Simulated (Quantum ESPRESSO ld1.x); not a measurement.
# Tl in [Hg] 6p1: an all-electron calculation

Aim: the levels, the sizes of the orbitals and the parts of the energy of neutral thallium.

Program: Quantum ESPRESSO ld1.x 7.5. Level of theory: scalar-relativistic Kohn-Sham, exchange-only LDA, spin-polarised, spherical densities, point nucleus; open shells are filled with parallel spins first. These are calculated values, not measurements, unless marked.

**1. The system**

- element: thallium (Z = 81)
- charge: 0
- electrons: 81
- configuration: [Hg] 6p1

Outer shells as boxes (Hund's rule):

Tl
```
[Hg] core
6p [↑ ][  ][  ]
```

**2. The calculation**

ld1.in

```fortran
 &input
    atom='Tl',
    iswitch=1,
    rel=1,
    lsd=1,
    dft='SLA-NOC',
    config='[Hg] 6p1',
    verbosity='high',
    prefix='ld1',
    max_out_wfc=37,
    file_charge='ld1.rho',
 /
```

What does the calculation give?

As calculated:

```
                        quantity                   value
                    total energy      -20226.491 hartree
exchange-correlation share of it                  1.77 %
                            −T/E                  1.1268
          highest occupied level        6p up, -2.132 eV
    most extended occupied level  6p up, <r> = 3.97 bohr
 radius at density 0.001 e/bohr³               4.62 bohr
    maxima of the radial density                       4
         ionisation energy, NIST         6.108 (exp.) eV
```

6 principal shells are occupied and 4 maxima appear in the radial density; where shells overlap, one shows as a shoulder or not at all. −T/E is 1.127: with relativity the kinetic term as defined here no longer equals −E. The top level binds by 2.132 eV, 35 % of the NIST ionisation energy of 6.108 eV; the potential of a semilocal functional falls off too fast, so its top eigenvalue is too shallow. Open shells are spherical and high-spin; term and fine-structure splittings are not resolved. Spin-orbit splitting is averaged out at the scalar-relativistic level.

**Sources of the measured values.**

From NIST: ionisation energy of Tl 6.10829 eV.

The run behind this took 0.89 s of wall time on one thread (processor not recorded).
